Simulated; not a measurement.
# SiGeHO+ (singlet): one geometry, many settings

What do other methods and options give for SiGeHO+ (singlet) at this geometry, and how long do they take?

The runs use an electronic-structure code, Gaussian basis; the settings change from run to run.

20 further runs of the same task are left out: 8 that didn't finish, 12 set aside as unsound or not needed. Runs told in other sessions of the task aren't counted.

## 1. The system

The geometry is a PBE0/def2-TZVP stationary point (not a proven minimum) of the parent state, kept for this charge and spin. No spin-orbit coupling is included. The filled d shell of Ge may be among the frozen orbitals whatever the setting's name suggests.

4 atoms, charge 1, spin multiplicity 1.

Atoms are counted from 1 here; the program's logs count them from 0.

Bond lengths: O1–Ge2 2.096 Å, O1–Si3 1.804 Å, O1–H4 0.961 Å, Ge2–Si3 2.348 Å. Angles: Ge2–O1–Si3 73.6°, Ge2–O1–H4 126.9°, Si3–O1–H4 121.7°, O1–Ge2–Si3 47.5°, O1–Si3–Ge2 58.9°.

## 2. MP2 on RHF/cc-pVDZ

File in.yaml:

```yaml
crystal:
  periodic: [false, false, false]
  atoms:
    - {symbol: O, position_ang: [0.093715, -1.138331, 0.921655]}
    - {symbol: Ge, position_ang: [-0.008184, 0.055836, -0.797363]}
    - {symbol: Si, position_ang: [-0.012828, 0.568824, 1.494196]}
    - {symbol: H, position_ang: [-0.540319, -1.804678, 1.199745]}
basis:
  gaussian: {orbitals: cc-pVDZ, point_charges: [{charge: 0.50, position_ang: [4.663, 0.796, 0.970]}]}
total_charge: 1
magnetization: {spin_polarized: false}
correlation: {method: mp2, electrons: all}
accuracy: high
```

Started as:

```bash
> dft run in.yaml --threads 1 --pin off --events-out ev --progress --plain --max-ram 2393MiB
```

Log:

```text
Functional definition: HF
  name "HF"
  cite "Fock, Z. Phys. 61, 126 (1930) doi:10.1007/BF01340294"
  parent pbe
  exchange = exact_x
  correlation = 0
1358 factors; integrals over basis functions are off by at most 4.4e-9 eV
mean field evaluation 1: about -66371.4831 eV, gradient 5.9e1 eV
mean field evaluation 2: about -66371.4906 eV, gradient 5.9e1 eV
mean field evaluation 4: about -66378.5122 eV, gradient 3.6e0 eV
mean field evaluation 8: about -66378.5925 eV, gradient 1.6e-1 eV
mean field evaluation 16: about -66378.5938 eV, gradient 3.3e-8 eV
mean field -66378.59377907 eV, -2439.3683283539 hartree, gradient 3.3e-8 eV, S^2 0.000000; 2 other end points of the search recorded, 0 dependent functions left out; unrestricted orbitals would lower it
mean field evaluation 32: about -66378.9502 eV, gradient 7.9e-1 eV
reference -66378.59377907 eV, -2439.3683283539 hartree; 27, 27 occupied and 37, 37 virtual orbitals, 1358 factors
second order -9.68556555 eV of doubles, -0.00000000 eV of singles
Total energy: -66388.27934462 eV, -2439.7242663229 hartree
```

Wall time 3.3 s (1 thread of Arm Neoverse V1, shared host).

## 3. CCSD on RHF/cc-pVDZ

Changes to in.yaml since step 2:

```diff
@@ -8,6 +8,7 @@
 basis:
-  gaussian: {orbitals: cc-pVDZ, point_charges: [{charge: 0.50, position_ang: [4.663, 0.796, 0.970]}]}
+  gaussian: {orbitals: cc-pVDZ}
 total_charge: 1
 magnetization: {spin_polarized: false}
-correlation: {method: mp2, electrons: all}
-accuracy: high
+correlation: {method: ccsd, electrons: outside_noble_gas, diis_vectors: 4}
+scf: {lower_state_search: light}
+output: {forces: true}
```

Launched as before.

Log, shortened:

```text
Functional definition: HF
  name "HF"
  cite "Fock, Z. Phys. 61, 126 (1930) doi:10.1007/BF01340294"
  parent pbe
[...]
685 factors; integrals over basis functions are off by at most 1.0e-3 eV
[...]
mean field -66380.05546001 eV, -2439.4220441377 hartree, gradient 2.7e-6 eV, S^2 0.000000; 1 other end points of the search recorded, 0 dependent functions left out; unrestricted orbitals would lower it
determinant -66380.05546001 eV, -2439.4220441377 hartree, with singles and doubles -66389.63797938 eV, -2439.7741952295 hartree
determinant -66377.70502110 eV, -2439.3356671010 hartree, with singles and doubles -66387.88283234 eV, -2439.7096947652 hartree
20 core orbitals not correlated: weight in the atoms' cores, before any rotation towards them, 0.999 or more for the frozen orbitals, at most 0.002 for the correlated occupied ones
reference -66380.05546001 eV, -2439.4220441377 hartree; 7, 7 occupied and 37, 37 virtual orbitals, 685 factors
second order -8.71879907 eV of doubles, -0.00000000 eV of singles
cycle   1  -9.58281048 eV  change   -2.9e-4 eV  update   3.3e-3
[...]
cycle  19  -9.58417452 eV  change   -1.1e-6 eV  update   8.3e-7
[...]
Total energy: -66389.63963453 eV, -2439.7742560548 hartree
Atom 0 at     0.093715    -1.138331     0.921655 Å, force    -0.352155     1.262427    -0.957590 eV/Å
Atom 1 at    -0.008184     0.055836    -0.797363 Å, force     0.238934    -0.961223    -2.129894 eV/Å
Atom 2 at    -0.012828     0.568824     1.494196 Å, force     0.179180     0.656404     2.680707 eV/Å
Atom 3 at    -0.540319    -1.804678     1.199745 Å, force    -0.065959    -0.957608     0.406777 eV/Å
Dipole moment:    -0.197811     0.022843     0.236680 e Å
```

Wall time 5.5 s (1 thread of Arm Neoverse V1, shared host).

From the report: correlation -9.5842 eV; T1 0.025; largest double amplitude 0.08.

## 4. CCSD(T) on RHF/aug-cc-pVDZ

Changes to in.yaml since step 3:

```diff
@@ -8,7 +8,7 @@
 basis:
-  gaussian: {orbitals: cc-pVDZ}
+  gaussian: {orbitals: aug-cc-pVDZ}
 total_charge: 1
 magnetization: {spin_polarized: false}
-correlation: {method: ccsd, electrons: outside_noble_gas, diis_vectors: 4}
-scf: {lower_state_search: light}
+hamiltonian: {pseudopotentials: {relativity: none}}
+correlation: {method: ccsd_t, electrons: outside_noble_gas, diis_vectors: 4}
 output: {forces: true}
```

Same command.

Log, shortened:

```text
Functional definition: HF
  name "HF"
  cite "Fock, Z. Phys. 61, 126 (1930) doi:10.1007/BF01340294"
  parent pbe
[...]
992 factors; integrals over basis functions are off by at most 7.2e-4 eV
[...]
mean field -66380.42833848 eV, -2439.4357471687 hartree, gradient 2.5e-6 eV, S^2 0.000000; 1 other end points of the search recorded, 0 dependent functions left out; unrestricted orbitals would lower it
determinant -66380.42833848 eV, -2439.4357471687 hartree, with singles and doubles -66390.48827320 eV, -2439.8054429510 hartree
determinant -66378.09544063 eV, -2439.3500147540 hartree, with singles and doubles -66388.78908752 eV, -2439.7429990289 hartree
20 core orbitals not correlated: weight in the atoms' cores, before any rotation towards them, 0.999 or more for the frozen orbitals, at most 0.002 for the correlated occupied ones
reference -66380.42833848 eV, -2439.4357471687 hartree; 7, 7 occupied and 68, 68 virtual orbitals, 992 factors
second order -9.21578959 eV of doubles, -0.00000000 eV of singles
cycle   1  -10.03111879 eV  change   -2.3e-1 eV  update   2.3e-2
[...]
cycle  22  -10.05023140 eV  change   -7.4e-7 eV  update   9.1e-7
perturbative correction -0.38548336 eV, -0.0141662523 hartree
[...]
Total energy: -66390.86405324 eV, -2439.8192526125 hartree
Atom 0 at     0.093715    -1.138331     0.921655 Å, force    -0.279834     0.945237    -0.910281 eV/Å
Atom 1 at    -0.008184     0.055836    -0.797363 Å, force     0.203021    -0.941244    -2.158837 eV/Å
Atom 2 at    -0.012828     0.568824     1.494196 Å, force     0.146995     0.837376     2.732915 eV/Å
Atom 3 at    -0.540319    -1.804678     1.199745 Å, force    -0.070182    -0.841368     0.336203 eV/Å
Dipole moment:    -0.175688     0.022712     0.233305 e Å
```

Wall time 24 s (1 thread of Arm Neoverse V1, shared host); peak memory 0.37 GiB.

From the report: correlation -10.4357 eV; T1 0.024; largest double amplitude 0.06.

## 5. CISD/cc-pVDZ

File in.yaml:

```yaml
crystal:
  periodic: [false, false, false]
  atoms:
    - {symbol: O, position_ang: [0.093715, -1.138331, 0.921655]}
    - {symbol: Ge, position_ang: [-0.008184, 0.055836, -0.797363]}
    - {symbol: Si, position_ang: [-0.012828, 0.568824, 1.494196]}
    - {symbol: H, position_ang: [-0.540319, -1.804678, 1.199745]}
basis:
  gaussian: {orbitals: cc-pVDZ}
total_charge: 1
hamiltonian: {pseudopotentials: {relativity: scalar}}
correlation: {active_space: {ras: {orbitals: [7, 0, 37], electrons: 14, max_holes: 2, max_particles: 2}, fixed_orbitals: true}}
accuracy: high
```

Launched as before.

Log:

```text
Functional definition: HF
  name "HF"
  cite "Fock, Z. Phys. 61, 126 (1930) doi:10.1007/BF01340294"
  parent pbe
  exchange = exact_x
  correlation = 0
1361 factors; integrals over basis functions are off by at most 4.4e-9 eV
mean field evaluation 1: about -66854.8526 eV, gradient 5.9e1 eV
mean field evaluation 2: about -66854.8603 eV, gradient 5.9e1 eV
mean field evaluation 4: about -66861.8700 eV, gradient 3.6e0 eV
mean field evaluation 8: about -66861.9502 eV, gradient 1.6e-1 eV
mean field evaluation 16: about -66861.9514 eV, gradient 3.2e-8 eV
mean field -66861.95138762 eV, -2457.1313928365 hartree, gradient 3.2e-8 eV, S^2 0.000000; 0 other end points of the search recorded, 0 dependent functions left out
reference -66861.95138762 eV, -2457.1313928365 hartree; 27, 27 occupied and 37, 37 virtual orbitals, 1361 factors
state -66870.44010640 eV, -2457.4433474978 hartree
Total energy: -66870.44010640 eV, -2457.4433474978 hartree
Relativity: scalar
```

Wall time 4.5 s (1 thread of Arm Neoverse V1, shared host).

From the report: 95,572 determinants.

## 6. CASCI(10,6)/STO-3G

File in.yaml:

```yaml
crystal:
  periodic: [false, false, false]
  atoms:
    - {symbol: O, position_ang: [0.093715, -1.138331, 0.921655]}
    - {symbol: Ge, position_ang: [-0.008184, 0.055836, -0.797363]}
    - {symbol: Si, position_ang: [-0.012828, 0.568824, 1.494196]}
    - {symbol: H, position_ang: [-0.540319, -1.804678, 1.199745]}
basis:
  gaussian: {orbitals: STO-3G}
total_charge: 1
correlation: {active_space: {window: {electrons: 10, orbitals: 6}, fixed_orbitals: true}}
scf: {lower_state_search: full}
```

Launched as before.

Log:

```text
Functional definition: HF
  name "HF"
  cite "Fock, Z. Phys. 61, 126 (1930) doi:10.1007/BF01340294"
  parent pbe
  exchange = exact_x
  correlation = 0
356 factors; integrals over basis functions are off by at most 4.6e-5 eV
mean field evaluation 1: about -65617.8855 eV, gradient 3.1e1 eV
mean field evaluation 2: about -65617.9433 eV, gradient 3.1e1 eV
mean field evaluation 4: about -65621.5350 eV, gradient 1.4e0 eV
mean field evaluation 8: about -65621.5548 eV, gradient 1.1e-3 eV
mean field evaluation 16: about -65619.0981 eV, gradient 1.3e1 eV
mean field -65621.55266021 eV, -2411.5475803766 hartree, gradient 1.6e-6 eV, S^2 0.000000; 1 other end points of the search recorded, 0 dependent functions left out
reference -65621.55266021 eV, -2411.5475803766 hartree; 27, 27 occupied and 6, 6 virtual orbitals, 356 factors
state -65621.74500098 eV, -2411.5546487698 hartree
Total energy: -65621.74500098 eV, -2411.5546487698 hartree
```

It took 0.27 s on 1 thread of Arm Neoverse V1, shared host.

From the report: 36 determinants; active occupations 2.00, 2.00, 2.00, 1.99, 1.98, 0.03.

## 7. HF/cc-pVDZ

Changes to in.yaml since step 6:

```diff
@@ -8,5 +8,6 @@
 basis:
-  gaussian: {orbitals: STO-3G}
+  gaussian: {orbitals: cc-pVDZ}
 total_charge: 1
-correlation: {active_space: {window: {electrons: 10, orbitals: 6}, fixed_orbitals: true}}
-scf: {lower_state_search: full}
+magnetization: {spin_polarized: false}
+hamiltonian: {xc: hf}
+output: {orbitals: {seedname: orbitals}}
```

The command is unchanged.

Log:

```text
Functional definition: HF
  name "HF"
  cite "Fock, Z. Phys. 61, 126 (1930) doi:10.1007/BF01340294"
  parent pbe
  exchange = exact_x
  correlation = 0
685 factors; integrals over basis functions are off by at most 1.0e-3 eV
mean field evaluation 1: about -66372.9724 eV, gradient 5.9e1 eV
mean field evaluation 2: about -66372.9761 eV, gradient 5.9e1 eV
mean field evaluation 4: about -66379.9722 eV, gradient 3.5e0 eV
mean field evaluation 8: about -66380.0539 eV, gradient 1.7e-1 eV
mean field evaluation 16: about -66365.9668 eV, gradient 1.2e1 eV
mean field -66380.05546001 eV, -2439.4220441377 hartree, gradient 1.8e-5 eV, S^2 0.000000; 0 other end points of the search recorded, 0 dependent functions left out
reference -66380.05546001 eV, -2439.4220441377 hartree; 27, 27 occupied and 37, 37 virtual orbitals, 685 factors
Total energy: -66380.05546001 eV, -2439.4220441377 hartree
```

It took 1.1 s on 1 thread of Arm Neoverse V1, shared host.

## 8. CCSD/cc-pVDZ

Changes to in.yaml since step 7:

```diff
@@ -11,3 +11,5 @@
 magnetization: {spin_polarized: false}
-hamiltonian: {xc: hf}
-output: {orbitals: {seedname: orbitals}}
+hamiltonian: {xc: {name: PBE0}}
+correlation: {method: ccsd, electrons: outside_noble_gas}
+scf: {lower_state_search: full}
+output: {forces: true}
```

Launched as before.

Log, shortened:

```text
Functional definition: PBE0
  name "PBE0"
  cite "Adamo & Barone, J. Chem. Phys. 110, 6158 (1999) doi:10.1063/1.478522"
  cite "Perdew, Burke & Ernzerhof, Phys. Rev. Lett. 77, 3865 (1996) doi:10.1103/PhysRevLett.77.3865"
  parent pbe
[...]
685 factors; integrals over basis functions are off by at most 1.0e-3 eV
[...]
mean field -66436.89078640 eV, -2441.5107038581 hartree, gradient 5.9e-6 eV, S^2 0.000000; 0 other end points of the search recorded, 0 dependent functions left out; unrestricted orbitals would lower it
20 core orbitals not correlated: weight in the atoms' cores, before any rotation towards them, 0.998 or more for the frozen orbitals, at most 0.002 for the correlated occupied ones
reference -66379.48223250 eV, -2439.4009784155 hartree; 7, 7 occupied and 37, 37 virtual orbitals, 685 factors
second order -9.27327174 eV of doubles, -0.30588587 eV of singles
cycle   1  -9.38039651 eV  change    1.9e-1 eV  update   1.3e-1
[...]
cycle  19  -9.93953011 eV  change   -1.2e-7 eV  update   4.1e-7
[...]
Total energy: -66389.42176262 eV, -2439.7662494099 hartree
Atom 0 at     0.093715    -1.138331     0.921655 Å, force    -0.362680     1.304508    -0.956890 eV/Å
Atom 1 at    -0.008184     0.055836    -0.797363 Å, force     0.239831    -0.976708    -2.134326 eV/Å
Atom 2 at    -0.012828     0.568824     1.494196 Å, force     0.180499     0.617242     2.687224 eV/Å
Atom 3 at    -0.540319    -1.804678     1.199745 Å, force    -0.057650    -0.945043     0.403992 eV/Å
Dipole moment:    -0.198394     0.028657     0.234173 e Å
```

It took 9 s on 1 thread of Arm Neoverse V1, shared host.

From the report: correlation -9.9395 eV; T1 0.012; largest double amplitude 0.07. The orbitals are Kohn-Sham ones, so correlation energy and T1 don't compare with those on Hartree-Fock orbitals.

## 9. MP2 on UHF/cc-pVDZ

Changes to in.yaml since step 8:

```diff
@@ -10,6 +10,6 @@
 total_charge: 1
-magnetization: {spin_polarized: false}
-hamiltonian: {xc: {name: PBE0}}
-correlation: {method: ccsd, electrons: outside_noble_gas}
-scf: {lower_state_search: full}
+magnetization: {spin_polarized: true, initial_magnetization: 0}
+hamiltonian: {pseudopotentials: {relativity: scalar}}
+correlation: {method: mp2, electrons: outside_noble_gas}
+accuracy: high
 output: {forces: true}
```

The command is unchanged.

Log, shortened:

```text
Functional definition: HF
  name "HF"
  cite "Fock, Z. Phys. 61, 126 (1930) doi:10.1007/BF01340294"
  parent pbe
[...]
1361 factors; integrals over basis functions are off by at most 4.4e-9 eV
[...]
mean field -66862.27330280 eV, -2457.1432230014 hartree, gradient 2.5e-8 eV, S^2 0.897707; 7 other end points of the search recorded, 0 dependent functions left out
20 core orbitals not correlated: weight in the atoms' cores, before any rotation towards them, 0.998 or more for the frozen orbitals, at most 0.002 for the correlated occupied ones
reference -66862.27330280 eV, -2457.1432230014 hartree; 7, 7 occupied and 37, 37 virtual orbitals, 1361 factors
second order -8.25640795 eV of doubles, -0.00000000 eV of singles
[...]
Total energy: -66870.52971075 eV, -2457.4466403972 hartree
Relativity: scalar
Atom 0 at     0.093715    -1.138331     0.921655 Å, force     0.054576     1.066883    -0.753955 eV/Å
Atom 1 at    -0.008184     0.055836    -0.797363 Å, force     0.153644    -0.699260    -1.704845 eV/Å
Atom 2 at    -0.012828     0.568824     1.494196 Å, force     0.129923     0.618507     2.088143 eV/Å
Atom 3 at    -0.540319    -1.804678     1.199745 Å, force    -0.338143    -0.986130     0.370657 eV/Å
Dipole moment:    -0.209660    -0.013115     0.270794 e Å
```

Wall time 15 s (1 thread of Arm Neoverse V1, shared host).

From the report: ⟨S²⟩ of the determinant 0.898 (pure singlet: 0.00). The determinant of MP2 (⟨S²⟩ 0.90) is far from a pure spin state, so its energy mixes those of several spin states; that is harmless only where they are near-degenerate.

## 10. The runs in one table

Where basis and cores are those of an earlier RCCSDT(Q)/cc-pVDZ run (-66390.0331 eV), and the records show the same count of frozen orbitals and kind of state, the miss against it is given; a blank cell means that this couldn't be shown.

```tsv
level	correlated	functions	energy (eV)	from RCCSDT(Q) (meV)	time
MP2 on RHF/cc-pVDZ (beside a point charge)	all	64	-66388.2793		3.3 s
CCSD on RHF/cc-pVDZ	outside noble gas	64	-66389.6396	393.5	5.5 s
CCSD(T) on RHF/aug-cc-pVDZ	outside noble gas	95	-66390.8641		24 s
CISD/cc-pVDZ (relativity set)	outside noble gas	64	-66870.4401		4.5 s
CASCI(10,6)/STO-3G		33	-65621.7450		0.27 s
HF/cc-pVDZ		64	-66380.0555	9977.7	1.1 s
CCSD/cc-pVDZ (on PBE0 orbitals)	outside noble gas	64	-66389.4218	611.4	9 s
MP2 on UHF/cc-pVDZ (relativity set)	outside noble gas	64	-66870.5297		15 s
```

## 11. Outcome

```
quantity                             value
    runs                                 8
quickest        CASCI(10,6)/STO-3G, 0.27 s
 slowest  CCSD(T) on RHF/aug-cc-pVDZ, 24 s
```

Total energies in different bases, with other cores or another treatment of relativity can't be set against each other. «valence» and «outside noble gas» are the program's key words; the logs give how many orbitals each freezes, and for Ga to Kr the 3d shell needn't follow the word's plain sense. CCSD(T) on RHF/aug-cc-pVDZ took 87 times as long as CASCI(10,6)/STO-3G; the jobs differ in more than the method. Among the correlated runs with a miss given, it spans +394 to +611 meV. Hartree-Fock, CASSCF and CASCI lack dynamic correlation by design. Cores frozen from Kohn-Sham orbitals shift the total energy.
